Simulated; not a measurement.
# TiSn2O6: further runs on a relaxed guess, part 3 of 3

This session takes a relaxed cell of TiSn2O6 and sets out to get its elastic tensor, locate the band edges and the effective masses and see how the gap depends on the functional.

DFT PBE, scalar-relativistic, plane waves, PAW. The steps go on from the part before.

## (5) The same geometry with r2SCAN

Input file input.yaml:

```yaml
crystal:
  lattice:
    - [7.4231145224, -1.5734446496, -0.0030341661]
    - [7.4231145224, 1.5734446496, -0.0030341661]
    - [-0.1747484567, 0.0, 4.9316661384]
  atoms:
    - { symbol: Ti, position: [0.3433501461, 0.3433501461, 0.97434423] }
    - { symbol: Sn, position: [0.6577532417, 0.6577532417, 0.0198639283] }
    - { symbol: Sn, position: [0.9954713291, 0.9954713291, 0.4971589283] }
    - { symbol: O, position: [0.4330030622, 0.4330030622, 0.6952200499] }
    - { symbol: O, position: [0.7830700196, 0.7830700196, 0.8079253682] }
    - { symbol: O, position: [0.0961717632, 0.0961717632, 0.8096558372] }
    - { symbol: O, position: [0.8994474554, 0.8994474554, 0.1832782958] }
    - { symbol: O, position: [0.2293176997, 0.2293176997, 0.1935645365] }
    - { symbol: O, position: [0.5624152828, 0.5624152828, 0.3189888259] }
basis:
  ecutwfc: 500
kpoints:
  mp_grid: { grid: [10, 10, 6] }
  band_path:
    path:
      - [[0.0, 0.0, 0.0], [-0.26124678, 0.26124678, 0.0]]
      - [[-0.73875322, -0.26124678, 0.0], [-0.5, -0.5, 0.0], [0.0, 0.0, 0.0], [-0.5, -0.5, 0.5], [-0.73996523, -0.26003477, 0.5]]
      - [[-0.26003477, 0.26003477, 0.5], [0.0, 0.0, 0.5], [0.0, 0.0, 0.0]]
      - [[-0.5, 0.0, 0.5], [0.0, 0.0, 0.0], [-0.5, 0.0, 0.0]]
    npoints: 14
hamiltonian:
  xc: r2scan
scf:
  occupations: { method: gaussian, width: 0.02 }
  n_extra_bands: 22
output:
  forces: true
  stress: true
  eigenvalues: true
  populations: true
  dos: { projected: true, de: 0.02, nscf_kmesh: { grid: [15, 15, 9] } }
  bader: true
  write_density: true
  write_potential: true
  elf: true
  volumetric_format: npy
```

Launch:

```
> dft run input.yaml --threads 4 --pin off --max-ram 8192MiB --backend cpu --events-out ev --progress --plain --runs-dir out
```

What it wrote:

```text
Warning: RAYON_NUM_THREADS=4 ignored (pool sized by the plan → 4); use --threads N
basis.fft_grid_basis auto: the FFT boxes are laid along the combinations [[1, -1, 0], [0, 1, 0], [0, 0, 1]] of the cell's own vectors, 3.147, 7.588 and 4.935 Å long. The dense box has 24×60×36 points. Along the cell's own vectors, as sized, it would have 60×60×36, 2.50 times as many. Of the 2 symmetry operations that the crystal satisfies within crystal.symmetry.tolerance (time reversal apart; of a slab, those that keep its plane) the dense box along the cell's own vectors carries 2, and the one as laid loses 1 of those. basis.fft_grid_basis: typed keeps the cell's own vectors: state it where this run's energies or levels are differenced outside the engine with another run's, or held beside a run that keeps those vectors. Those combinations have planes normal to reciprocal vector 3, as the cell's own vectors have. Each planar average written beside output.write_density, output.write_potential has a row for each plane of the box: 36. The volumetric files lie along those combinations, not along the cell's own vectors: a cube or XSF file states them, and fields.json those of NumPy files.
scf.n_extra_bands = 22 over 38 filled bands (N_el = 76.0): the run solves 60 bands
Engine: dft, aarch64-unknown-linux-gnu
Pseudopotentials: kind: paw
Pseudopotential: Ti, paw, valence charge 12, recommended cutoff 500 eV (meta_gga), Ti.paw
Pseudopotential: Sn, paw, valence charge 14, recommended cutoff 500 eV (meta_gga), Sn.paw
Pseudopotential: O, paw, valence charge 6, recommended cutoff 500 eV (meta_gga), O.paw
Functional definition: r2SCAN
  parameter k0 = 0.174
  parameter k1 = 0.065
  parameter a1 = 4.9479
  exchange = r2scan_x(k0 = k0, k1 = k1, a1 = a1)
  correlation = r2scan_c
Crystal: 9 atoms, lattice volume = 115.201 Å³
Basis set: ecut = 500 eV, 2919 PW (Γ), FFT grids on a1−a2, a2, a3, exchange–correlation on 96×240×144 points (64 copies of the dense FFT grid, shifted against one another)
Bands: 60, of which v1, the nominal top of the filled ones, is band 38 counted from 1 (37 counted from 0)
Symmetry: 2 space group operations
Space group: Cm (ITA 8), of the structure as read, at distance tolerance 4.9e-5 Å
k-points: 172 of 600 (time reversal used)
Non-local potential: Ti, projectors of the file, l = 0: 3, l = 1: 2, l = 2: 3, l = 3: 1
Non-local potential: Sn, projectors of the file, l = 0: 2, l = 1: 2, l = 2: 2, l = 3: 2
Non-local potential: O, projectors of the file, l = 0: 2, l = 1: 2, l = 2: 1
PAW form: soft (Blöchl's): semilocal exchange-correlation on the pseudo side does not see the compensation charge
PAW frozen core: Ti, regenerated for the run's functional (the file was generated under x = pbe(κ = 0.804, μ = 0.2195149727645171), c = pbe(β = 0.06672455060314922))
PAW frozen core: Sn, regenerated for the run's functional (the file was generated under x = pbe(κ = 0.804, μ = 0.2195149727645171), c = pbe(β = 0.06672455060314922))
PAW frozen core: O, regenerated for the run's functional (the file was generated under x = pbe(κ = 0.804, μ = 0.2195149727645171), c = pbe(β = 0.06672455060314922))
PAW one-centre angular grid: Ti, 590 points (default); XC on 160 Gauss nodes
PAW one-centre angular grid: Sn, 590 points (default); XC on 249 of its mesh's 2787 points in the sphere
PAW one-centre angular grid: O, 302 points (default); XC on 160 Gauss nodes
Initial density: superposition of atomic densities (neutral atoms: chi_scale 0, normalization atom), corrected by the library's trained network
Initial wavefunctions: pseudopotential atomic-orbital guess
Functional: x = r2scan, c = r2scan; τ floored in thin density (d = 2e-4 eV/Å³)
SCF iter   1: F=—  HF=-17997.795850 eV  |F-HF|=—  |Δ(HF+E_count)|=         —  Δρ=1.79e-2  dr2=4.61e-1  dr2_τ=4.31e-1  ethr=1.77e-3  ⟨swp⟩=5.8  Hψ=45598  notcnv=0  defer=927
preconditioner: auto → Resta (q_TF=auto, 2.546 Å⁻¹)  ε∞=2.8  [insulator: Δε(μ)=2.559 eV  Ē_g=21.196 eV  σ=0.020 eV  W_gap=1.00  n_scr=32 (ndim 8)  ℏωp=28.5 eV  f_vac=0.102  D(μ)=0.00/eV (n_scr^D=0)  ε∞_Penn≈2.8]
SCF iter   2: F=—  HF=-17997.906597 eV  |F-HF|=—  |Δ(HF+E_count)|=   1.11e-1  Δρ=1.22e-2  dr2=1.40e-1  dr2_τ=2.87e-2  ethr=6.06e-4  ⟨swp⟩=2.9  Hψ=19688  notcnv=0  defer=2534
SCF iter   3: F=—  HF=-17997.887131 eV  |F-HF|=—  |Δ(HF+E_count)|=   1.95e-2  Δρ=4.49e-3  dr2=1.47e-2  dr2_τ=8.63e-4  ethr=1.84e-4  ⟨swp⟩=2.3  Hψ=12564  notcnv=0  defer=2534
SCF iter   4: F=—  HF=-17997.886581 eV  |F-HF|=—  |Δ(HF+E_count)|=   5.50e-4  Δρ=1.85e-3  dr2=3.27e-3  dr2_τ=5.03e-4  ethr=1.94e-5  ⟨swp⟩=2.0  Hψ=11660  notcnv=0  defer=2534
SCF iter   5: F=—  HF=-17997.886092 eV  |F-HF|=—  |Δ(HF+E_count)|=   4.88e-4  Δρ=5.00e-4  dr2=2.97e-4  dr2_τ=1.97e-5  ethr=4.30e-6  ⟨swp⟩=2.0  Hψ=12166  notcnv=0  defer=2534
SCF iter   6: F=—  HF=-17997.886062 eV  |F-HF|=—  |Δ(HF+E_count)|=   2.98e-5  Δρ=1.36e-4  dr2=1.88e-5  dr2_τ=2.51e-6  ethr=3.90e-7  ⟨swp⟩=2.0  Hψ=10513  notcnv=0  defer=2534
SCF iter   7: F=—  HF=-17997.886066 eV  |F-HF|=—  |Δ(HF+E_count)|=   3.07e-6  Δρ=9.41e-5  dr2=1.34e-5  dr2_τ=6.01e-7  ethr=2.48e-8  ⟨swp⟩=2.3  Hψ=13411  notcnv=0  defer=2534
SCF iter   8: F=—  HF=-17997.886064 eV  |F-HF|=—  |Δ(HF+E_count)|=   1.80e-6  Δρ=2.21e-5  dr2=6.88e-7  dr2_τ=5.66e-8  ethr=1.76e-8  ⟨swp⟩=2.0  Hψ=12575  notcnv=0  defer=2534
SCF iter   9: F=-17997.886064 eV  HF=-17997.886064 eV  |F-HF|=3.99e-8  |Δ(HF+E_count)|=   2.59e-8  Δρ=8.72e-6  dr2=9.60e-8  dr2_τ=6.83e-9  ethr=1.32e-10  ⟨swp⟩=16.3  Hψ=85468  notcnv=0
SCF 1 converged in 9 iterations: F = -17997.886064 eV  dr2 = 9.60e-8
NSCF: frozen V_eff on 130 k-points
NSCF: frozen V_eff on 544 k-points
SCF converged after 9 iterations
Free energy (F): -17997.886064 eV
Harris-Foulkes:  -17997.886064 eV  (|F-HF|=3.99e-8)
Internal energy: -17997.886064 eV  (E = F + TS)
E sigma→0 (E₀):  -17997.886064 eV
Fermi energy:    8.257602 eV
--- Per-component energies (eV) ---
  E_band       = -506.755072
  E_kinetic    = 1702.682741
  E_local      = -5279.964628  (includes V_loc(G=0)·N_el)
  E_nonlocal   = 226.541811
  E_hartree    = 2455.562505
  E_xc         = -1275.395525
  E_vxc        = -967.247378  (∫ρ·V_xc dr)
  E_paw        = -10357.113374  (= ΣΔE_a)
  E_vpaw       = -1162.488237  (= ΣTr[D̂ρ^β])
  E_aug_tail   = 0.006172  (compensation charges beyond the density's cutoff)
  E_vtau       = 62.585098  (kinetic-family band-sum trace: ∫τ·v_τ [+ j·A + Jᵃ·Aᵃ] dr)
  E_ewald      = -5471.231303
  E_core_change = 1.025537  (= ΣΔE_core)
  E_smearing   = -0.000000  (= −TS)
  E_closure    = 0.000000  (closes the sum)
  Σ components = -17997.886064   (vs F -17997.886064, Δ=0.00e0)
--- Forces (eV/Å), atoms counted from 1 ---
  atom   1  Ti    -0.05825382     0.00000000    -0.00565505
  atom   2  Sn     0.07945601    -0.00000000     0.06123298
  atom   3  Sn    -0.00384073    -0.00000000     0.02831809
  atom   4  O      0.19047595     0.00000000    -0.16873745
  atom   5  O     -0.12411387    -0.00000000     0.26287902
  atom   6  O      0.03438317    -0.00000000     0.09204450
  atom   7  O      0.14447841    -0.00000000     0.09925250
  atom   8  O     -0.17824706     0.00000000    -0.38249509
  atom   9  O     -0.08435656     0.00000000     0.01316092
  max |Σ_I F_I| component: 1.85e-5 eV/Å
--- Stress (GPa, compression-positive) ---
       -6.356977       0.000000       0.088182
        0.000000      -7.126267       0.000000
        0.088182       0.000000      -5.848302
  P = ⅓ Tr σ = -6.4438 GPa (-64.438 kbar)
--- Band table (eV; the first three rows and the last of 172) ---
  k-point 0: bands = ["-51.8323", "-27.0114", "-26.9750", "-26.8395", "-14.4697", "-14.0458", "-13.6251", "-13.6095", "-13.4860", "-13.4709", "-13.4561", "-13.4048", "-13.4043", "-13.3168", "-12.2621", "-11.1414", "-10.9535", "-10.5245", "-10.0198", "-9.1261", "-0.0325", "1.6302", "3.0138", "3.2265", "3.5209", "4.1062", "4.1086", "4.2566", "4.6873", "4.8578", "5.6497", "5.6816", "5.8450", "6.1641", "6.3328", "6.4305", "6.7518", "6.9266", "9.4478", "10.5617", "10.5697", "11.0715", "13.0380", "13.3363", "13.6628", "14.4751", "15.0296", "16.9945", "17.3612", "18.6756", "19.5125", "19.9601", "20.1240", "20.2765", "21.5892", "21.8470", "21.9080", "23.8743", "24.6409", "25.7125"]
  k-point 1: bands = ["-51.8323", "-27.0114", "-26.9752", "-26.8395", "-14.4524", "-14.0844", "-13.6267", "-13.6096", "-13.4901", "-13.4711", "-13.4541", "-13.4054", "-13.4042", "-13.3168", "-12.1718", "-11.0990", "-11.0036", "-10.5438", "-10.0277", "-9.1925", "0.1161", "1.5867", "2.9807", "3.2615", "3.5465", "4.0294", "4.1143", "4.4508", "4.6759", "4.8061", "5.6507", "5.6719", "5.8233", "5.9757", "6.3365", "6.4253", "6.6000", "6.8413", "9.7404", "10.5560", "10.6038", "11.1540", "12.8526", "13.3508", "13.6615", "14.5978", "15.1219", "17.0295", "17.4469", "18.8201", "19.6709", "19.7038", "20.1784", "20.4733", "21.5253", "21.6977", "21.9244", "23.6794", "24.5968", "25.4380"]
  k-point 2: bands = ["-51.8323", "-27.0113", "-26.9757", "-26.8395", "-14.4031", "-14.1746", "-13.6293", "-13.6098", "-13.4961", "-13.4717", "-13.4498", "-13.4071", "-13.4038", "-13.3168", "-11.9348", "-11.2750", "-10.8899", "-10.5787", "-10.0484", "-9.3359", "0.4657", "1.4857", "2.8372", "3.3601", "3.5950", "4.0650", "4.1520", "4.4889", "4.6299", "4.9758", "5.3765", "5.6462", "5.7922", "5.8252", "6.1866", "6.4139", "6.4576", "6.7200", "10.1680", "10.5444", "10.6998", "11.4225", "12.4808", "13.2869", "13.6589", "14.9250", "15.2891", "17.1386", "17.5948", "18.9976", "19.4856", "20.1022", "20.2086", "20.8083", "21.2800", "21.2833", "21.9202", "23.2620", "24.1163", "24.7283"]
  k-point 171: bands = ["-51.8323", "-27.0112", "-26.9759", "-26.8395", "-14.3600", "-14.2400", "-13.6317", "-13.6099", "-13.4945", "-13.4719", "-13.4472", "-13.4107", "-13.4036", "-13.3168", "-11.5719", "-11.4314", "-11.1288", "-10.6528", "-9.7974", "-9.4847", "0.8575", "1.1429", "2.6022", "3.6232", "3.7674", "4.1072", "4.2149", "4.5243", "4.5327", "4.8195", "5.4426", "5.6431", "5.7929", "5.8242", "5.9684", "6.2759", "6.3744", "6.7680", "10.3570", "10.5426", "10.9417", "11.2451", "12.1977", "13.6575", "13.7531", "14.9884", "15.2127", "17.2942", "17.6661", "18.6843", "19.6200", "20.1938", "20.6350", "20.7211", "20.7538", "21.4908", "22.1823", "22.9083", "23.7463", "24.7463"]
--- Löwdin populations: 9 sites ---
  site symbol       q [e]
     0     Ti     10.4747
     1     Sn     12.1936
     2     Sn     12.1921
     3      O      6.7816
     4      O      6.7160
     5      O      6.8371
     6      O      6.7808
     7      O      6.7936
     8      O      6.8489
  spilling = 0.005018 (of n_electrons = 76.000000)
--- Bader charges: 9 sites ---
  site symbol  charge [e]  shift [e]
     0     Ti      2.3715     0.0025
     1     Sn      2.5654     0.0147
     2     Sn      2.5917     0.0148
     3      O     -1.2567     0.0054
     4      O     -1.1888     0.0027
     5      O     -1.2877     0.0072
     6      O     -1.2500     0.0031
     7      O     -1.2383     0.0059
     8      O     -1.3070     0.0076
  estimated error of the sums over rays = 4.8e-4 e
```

Run time: 3.9 min. Hardware: 4 threads of Arm Neoverse V2, shared host; peak memory 2.8 GiB.

By site:

```csv
atom,Löwdin electrons,Bader charge (e),Bader volume (Å³)
Ti1,10.47,+2.37,7.3
Sn2,12.19,+2.57,10.5
Sn3,12.19,+2.59,10.1
O4,6.78,-1.26,13.8
O5,6.72,-1.19,15.1
O6,6.84,-1.29,14.4
O7,6.78,-1.25,14.6
O8,6.79,-1.24,15.3
O9,6.85,-1.31,14.1
```

The Löwdin counts miss 0.38 of the 76 electrons, which the atomic orbitals do not span, so they are no charges.

bands.tsv at the labelled points (eV, zero at the valence-band top; the bands nearest the gap):

```tsv
point	band 35	band 36	band 37	band 38	band 39	band 40	band 41	band 42
Γ	-0.74	-0.64	-0.32	-0.14	2.38	3.49	3.50	4.00
C	-1.27	-1.04	-0.75	-0.70	3.38	3.39	3.65	5.45
C2	-1.27	-1.04	-0.75	-0.70	3.38	3.39	3.65	5.45
Y2	-0.66	-0.60	-0.44	0.00	3.20	3.47	3.59	3.89
Γ	-0.74	-0.64	-0.32	-0.14	2.38	3.49	3.50	4.00
M2	-1.10	-0.79	-0.69	-0.30	3.29	3.48	3.87	4.18
D	-1.06	-0.89	-0.52	-0.47	3.28	3.40	3.55	5.26
D2	-1.06	-0.89	-0.52	-0.47	3.28	3.40	3.55	5.26
A	-0.96	-0.66	-0.60	-0.42	3.24	3.47	3.69	4.65
Γ	-0.74	-0.64	-0.32	-0.14	2.38	3.49	3.50	4.00
L2	-1.05	-0.92	-0.52	-0.44	3.29	3.41	3.53	5.24
Γ	-0.74	-0.64	-0.32	-0.14	2.38	3.49	3.50	4.00
V2	-1.20	-1.17	-0.78	-0.69	3.38	3.40	3.65	5.46
```

Highest filled and lowest empty level along the path:

```
distance (1/Å)  highest filled (eV)  lowest empty (eV)
          0.00                -0.14               2.38
          0.30                -0.17               2.96
          0.60                -0.35               3.37
          0.89                -0.67               3.38
          1.11                -0.63               3.38
          1.38                -0.35               3.32
          1.66                -0.09               3.21
          1.93                 0.00               3.21
          2.09                -0.01               3.11
          2.21                -0.07               2.78
          2.33                -0.12               2.47
          2.47                -0.14               2.41
          2.69                -0.17               2.88
          2.90                -0.24               3.23
          3.12                -0.30               3.29
          3.38                -0.26               3.22
          3.65                -0.28               3.11
          3.93                -0.44               3.21
          4.13                -0.47               3.28
          4.43                -0.25               3.28
          4.72                -0.26               3.18
          5.02                -0.39               3.24
          5.26                -0.40               3.21
          5.44                -0.31               3.00
          5.62                -0.21               2.61
          5.81                -0.14               2.38
          6.06                -0.33               3.29
          6.41                -0.24               3.23
          6.75                -0.18               2.84
          7.08                -0.15               2.43
          7.37                -0.18               3.11
          7.66                -0.39               3.38
          7.95                -0.66               3.38
```

Counts of states by energy window (eV from the valence-band top), total and by projection:

| from | to | total | Ti 3d | Sn 5s | Sn 5p | O 2p |
| --- | --- | --- | --- | --- | --- | --- |
| -7 | -6 | 1.92 | 0.04 | 0.59 | 0.05 | 1.13 |
| -6 | -5 | 1.34 | 0.07 | 0.23 | 0.09 | 0.85 |
| -5 | -4 | 4.13 | 0.24 | 0.07 | 0.61 | 3.06 |
| -4 | -3 | 5.38 | 0.53 | 0.04 | 0.43 | 4.14 |
| -3 | -2 | 6.79 | 0.48 | 0.02 | 0.27 | 5.73 |
| -2 | -1 | 8.36 | 0.40 | 0.02 | 0.10 | 7.59 |
| -1 | 0 | 7.13 | 0.12 | 0.01 | 0.04 | 6.81 |
| 0 | 1 | 0.02 | 0.00 | 0.00 | 0.00 | 0.02 |
| 1 | 2 | 0.00 | 0.00 | 0.00 | 0.00 | 0.00 |
| 2 | 3 | 0.13 | 0.06 | 0.03 | 0.00 | 0.02 |
| 3 | 4 | 5.92 | 4.64 | 0.24 | 0.07 | 0.81 |
| 4 | 5 | 0.96 | 0.30 | 0.23 | 0.05 | 0.24 |
| 5 | 6 | 2.97 | 1.26 | 0.49 | 0.15 | 0.69 |
| 6 | 7 | 3.85 | 1.34 | 0.86 | 0.14 | 1.22 |
| 7 | 8 | 0.46 | 0.02 | 0.08 | 0.19 | 0.09 |

Below -7 eV lie 41 or so more states.

The maps below are laid out on this run's own conventional cell (a, b, c = 14.846, 3.147, 4.935 Å).

Density in a lattice plane of the grid's cell (edges 14.85 and 4.93 Å, at 0.000 of the third edge), which holds Ti and Sn and O.

Values in e/Å³, 6 rows by 12 columns:
```
 0.07  6.00  0.37  0.09  1.59  0.83  0.14  0.08  0.29  5.41  0.49  0.05
 1.04  0.96  0.10  0.03  0.07  5.69  0.45  0.05  0.03  0.89  0.13  0.08
16.12  0.21  0.02  0.02  0.02  0.40  0.20  0.33  0.02  0.03  0.02  0.14
 0.92  0.10  0.23  0.56  0.03  0.05  0.32  6.13  0.07  0.02  0.09  1.12
 0.08  0.05  1.03  2.94  0.54  0.11  0.13  1.17  1.74  0.07  0.29  6.65
 0.03  0.39  0.26  0.32 14.29  0.28  0.03  0.18  9.36  0.39  0.22  0.37
```
Columns run along the first of these edges and rows up along the second, over one cell in 12 and 6 even steps from the bottom left corner. Atoms in the plane (fractional): Ti at (0.66, 0.03), Sn at (0.34, 0.98), Sn at (0.00, 0.50), O at (0.57, 0.30), O at (0.22, 0.19), O at (0.90, 0.19), O at (0.10, 0.82), O at (0.77, 0.81), O at (0.44, 0.68).

ELF in the same plane.

Ten even steps from '0' (0.00) to '9' (0.85):
```
086760012279400016866000
228840000777700006994001
001000000486047300000011
220069930000586900004992
000184932200499260005869
038516320010000614651473
```
Columns run along the first of these edges and rows up along the second, over one cell in 24 and 6 even steps from the bottom left corner. Atoms in the plane (fractional): Ti at (0.66, 0.03), Sn at (0.34, 0.98), Sn at (0.00, 0.50), O at (0.57, 0.30), O at (0.22, 0.19), O at (0.90, 0.19), O at (0.10, 0.82), O at (0.77, 0.81), O at (0.44, 0.68).

Both are smooth fields of the valence electrons: close to the nuclei they are not physical.

The highest ELF values outside the cores: 0.87 beside O, off the lines to its neighbours, 0.7 Å from O; 0.85 in the shell around O, 0.6 Å from O.

## (6) The levels side by side

```csv
level,gap (eV),pressure (GPa),CPU time,against the first
PBE,1.87,0.0,10 min,× 1
r2SCAN,2.38,-6.4,16 min,× 1.5
```

All at the geometry relaxed with the first.

## (7) Results

The summary covers parts 1 to 3.

| quantity | value |
| --- | --- |
| gap over the zone | 1.87 eV, indirect |
| valence top, conduction bottom (fractional k) | (0.500, 0.500, 0.000), (0.000, 0.000, 0.000) |
| hole masses | 2.49 to 7.61 m0 along the directions sampled |
| electron masses | 0.31 to 0.44 m0 along the directions sampled |
| gap (r2SCAN) | 2.38 eV, indirect on the path |
| Bader charges (r2SCAN) | Ti +2.37, Sn +2.57 to +2.59, O -1.31 to -1.19 e |

**Reading.** Electron masses come out at 0.31 to 0.44 and hole masses at 2.49 to 7.61 m0. These cover the sampled directions only. The gap runs from 1.87 eV with PBE to 2.38 eV with r2SCAN. At this fixed cell r2SCAN gives -6.4 GPa, so it would relax to a smaller volume.
